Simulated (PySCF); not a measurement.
# O4Si4: levels of theory, part 4 of 4

The task, for O4Si4: compare levels of theory; the runs are relaxation and vibrations and intensities.

PySCF 2.14.0; relaxation, pbe, def2-tzvp, and further levels as typed in the inputs.

## Step 5: Vibrations and intensities: vibrations and intensities, b3lyp, def2-tzvp

It takes the final geometry of step 4.

The input, run.py:

```python
from pyscf import gto, dft
from pyscf.hessian import thermo
import numpy as np
mol = gto.M(atom="mol.xyz", basis="def2-tzvp", charge=1, spin=1, verbose=4)
mf = dft.UKS(mol, xc="b3lyp").density_fit().run(conv_tol=1e-9)
for i in range(6):  # look for a lower solution of the same spin
    mo, _, ok, _ = mf.stability(return_status=True)
    if ok: break
    mf.kernel(mf.make_rdm1(mo, mf.mo_occ))
print(f"converged SCF energy = {mf.e_tot:.10f}, stable: {ok}")
mol.verbose = 0; x = mol.atom_coords(); n = x.size; h = np.zeros((n, n + 3))
def point(d):  # for finite differences of the forces
    m = mol.set_geom_(x + d.reshape(-1, 3), unit="Bohr", inplace=False); s = dft.UKS(m, xc="b3lyp").density_fit()
    s.grids.level = 4
    s.run(mf.make_rdm1(), conv_tol=1e-10); g = s.nuc_grad_method(); g.grid_response = True
    return np.append(g.kernel(), s.dip_moment(unit="AU", verbose=0))
for k in range(n): d = np.zeros(n); d[k] = 0.01; h[k] = (point(d) - point(-d)) / 0.02
H = (h[:, :n] + h[:, :n].T) / 2
f = thermo.harmonic_analysis(mol, H.reshape(mol.natm, 3, mol.natm, 3).transpose(0, 2, 1, 3))
print("harmonic vibrations: frequency (1/cm), infrared intensity (km/mol)")
for w, q in zip(f["freq_wavenumber"], f["norm_mode"]): t = q.ravel() @ h[:, n:]; print(f"  {w.real - w.imag:9.2f} {974.88 * t @ t:9.2f}")
```

Command:

```
$ python run.py
```

The program printed:

```text
[INPUT] num. atoms = 8
[INPUT] num. electrons = 87
[INPUT] charge = 1
[INPUT] spin (= nelec alpha-beta = 2S) = 1
[INPUT] symmetry False subgroup None
[INPUT] Mole.unit = angstrom
[INPUT] Symbol           X                Y                Z      unit          X                Y                Z       unit  Magmom
[INPUT]  1 Si     0.772604710000  -1.885745430000   1.343012850000 AA    1.460011304449  -3.563542403350   2.537926468272 Bohr   0.0
[INPUT]  2 O      0.654427670000  -2.529918700000  -0.134273760000 AA    1.236689064637  -4.780853460416  -0.253740632116 Bohr   0.0
[INPUT]  3 Si    -0.261928490000  -2.168321560000  -1.521258840000 AA   -0.494973110321  -4.097533898390  -2.874762572174 Bohr   0.0
[INPUT]  4 O     -0.892446380000  -0.675020910000  -1.000332740000 AA   -1.686479239060  -1.275604648255  -1.890354912036 Bohr   0.0
[INPUT]  5 Si    -0.773699940000   0.622950130000  -0.021862500000 AA   -1.462080989192   1.177205134962  -0.041314137398 Bohr   0.0
[INPUT]  6 O      0.413489360000  -0.145157450000   1.165939780000 AA    0.781381645822  -0.274307825440   2.203306861936 Bohr   0.0
[INPUT]  7 Si     2.077228790000   0.257301120000   1.917385000000 AA    3.925393511162   0.486228648344   3.623332525349 Bohr   0.0
[INPUT]  8 O      2.258950150000  -1.391824630000   1.915964680000 AA    4.268797112545  -2.630167364124   3.620648509540 Bohr   0.0

nuclear repulsion = 684.854932483896
number of shells = 96
number of NR pGTOs = 436
number of NR cGTOs = 272
basis = def2-tzvp
ecp = {}

******** <class 'pyscf.df.df_jk.DFUKS'> ********
method = DFUKS
initial guess = minao
damping factor = 0
level_shift factor = 0
DIIS = <class 'pyscf.scf.diis.CDIIS'>
diis_start_cycle = 1
diis_space = 8
diis_damp = 0
SCF conv_tol = 1e-09
SCF conv_tol_grad = None
SCF max_cycles = 50
direct_scf = False
number electrons alpha = 44  beta = 43
XC library pyscf.dft.libxc version 7.0.0
    S. Lehtola, C. Steigemann, M. J.T. Oliveira, and M. A.L. Marques.,  SoftwareX 7, 1–5 (2018)
XC functionals = b3lyp
    P. J. Stephens, F. J. Devlin, C. F. Chabalowski, and M. J. Frisch.,  J. Phys. Chem. 98, 11623 (1994)
radial grids:
    Treutler-Ahlrichs [JCP 102, 346 (1995); DOI:10.1063/1.469408] (M4) radial grids

becke partition: Becke, JCP 88, 2547 (1988); DOI:10.1063/1.454033
pruning grids: <function nwchem_prune at 0x7ecb90181bc0>
grids dens level: 3
symmetrized grids: False
atomic radii adjust function: <function treutler_atomic_radii_adjust at 0x7ecb901828e0>
small_rho_cutoff = 0
Set gradient conv threshold to 3.16228e-05
tot grids = 133048
******** <class 'pyscf.df.df.DF'> ********
auxbasis = def2-tzvp-jkfit
init E= -1460.33345896895
[... the frontier-level lines of each cycle are left out ...]


cycle= 1 E= -1458.64444413759  delta_E= 1.69  |g|= 1.13  |ddm|= 2.01
cycle= 2 E= -1456.98845604107  delta_E= 1.66  |g|= 2.29  |ddm|= 1.67
cycle= 3 E= -1459.06294894494  delta_E= -2.07  |g|= 0.241  |ddm|= 1.22
cycle= 4 E= -1459.07524390876  delta_E= -0.0123  |g|= 0.199  |ddm|= 0.262
cycle= 5 E= -1459.08837780925  delta_E= -0.0131  |g|= 0.0457  |ddm|= 0.113
cycle= 6 E= -1459.08930462585  delta_E= -0.000927  |g|= 0.00886  |ddm|= 0.0422
cycle= 7 E= -1459.08932835462  delta_E= -2.37e-05  |g|= 0.00574  |ddm|= 0.00872
cycle= 8 E= -1459.08934033104  delta_E= -1.2e-05  |g|= 0.0016  |ddm|= 0.00386
cycle= 9 E= -1459.08934177812  delta_E= -1.45e-06  |g|= 0.000445  |ddm|= 0.0021
cycle= 10 E= -1459.08934206563  delta_E= -2.88e-07  |g|= 0.000198  |ddm|= 0.00103
cycle= 11 E= -1459.08934216866  delta_E= -1.03e-07  |g|= 0.000133  |ddm|= 0.000618
cycle= 12 E= -1459.08934221139  delta_E= -4.27e-08  |g|= 8.77e-05  |ddm|= 0.000369
cycle= 13 E= -1459.08934223281  delta_E= -2.14e-08  |g|= 6.97e-05  |ddm|= 0.000292
cycle= 14 E= -1459.08934224655  delta_E= -1.37e-08  |g|= 3.55e-05  |ddm|= 0.00034
cycle= 15 E= -1459.08934224773  delta_E= -1.19e-09  |g|= 3.06e-05  |ddm|= 7.76e-05
cycle= 16 E= -1459.08934224855  delta_E= -8.21e-10  |g|= 1.08e-05  |ddm|= 7.25e-05
Extra cycle  E= -1459.08934224853  delta_E= 1.91e-11  |g|= 1.85e-05  |ddm|= 2.2e-05
converged SCF energy = -1459.08934224853  <S^2> = 0.75251888  2S+1 = 2.0025173
uhf_internal: lowest eigs of H = [0.12547612 0.14048723 0.15758407]
<class 'pyscf.df.df_jk.DFUKS'> wavefunction is stable in the internal stability analysis
converged SCF energy = -1459.0893422485, stable: True
harmonic vibrations: frequency (1/cm), infrared intensity (km/mol)
      78.75      0.09
     107.86      1.51
     160.30      1.21
     184.16      3.65
     214.30      1.93
     246.15      6.06
     294.14     52.98
     373.60    175.73
     390.47     44.81
     507.35     20.17
     520.29      7.00
     564.79     14.35
     627.47      5.78
     651.37    340.79
     832.94     48.29
     847.20    171.64
     931.72    348.06
    1023.73    717.92
```

Run time: 57 min. Hardware: 2 threads of Intel Xeon Platinum 8375C at 2.90GHz (Ice Lake), shared host.

Harmonic frequencies from the force constants, with isotope-averaged masses (PySCF's default) and rigid motions projected out (i: imaginary):

| mode | cm⁻¹ | IR (km/mol) |
| --- | --- | --- |
| 1 | 79 | 0.1 |
| 2 | 108 | 1.5 |
| 3 | 160 | 1.2 |
| 4 | 184 | 3.6 |
| 5 | 214 | 1.9 |
| 6 | 246 | 6.1 |
| 7 | 294 | 53.0 |
| 8 | 374 | 175.7 |
| 9 | 390 | 44.8 |
| 10 | 507 | 20.2 |
| 11 | 520 | 7.0 |
| 12 | 565 | 14.3 |
| 13 | 627 | 5.8 |
| 14 | 651 | 340.8 |
| 15 | 833 | 48.3 |
| 16 | 847 | 171.6 |
| 17 | 932 | 348.1 |
| 18 | 1024 | 717.9 |

## Step 6: Results

What follows sums up all 4 parts.

```
                     quantity            value
harmonic frequencies (step 3)   72 to 973 cm⁻¹
   zero-point energy (step 3)         0.505 eV
harmonic frequencies (step 5)  79 to 1024 cm⁻¹
   zero-point energy (step 5)         0.530 eV
```

In words: In step 3 all modes are real: a minimum. In step 5 all modes are real: a minimum.
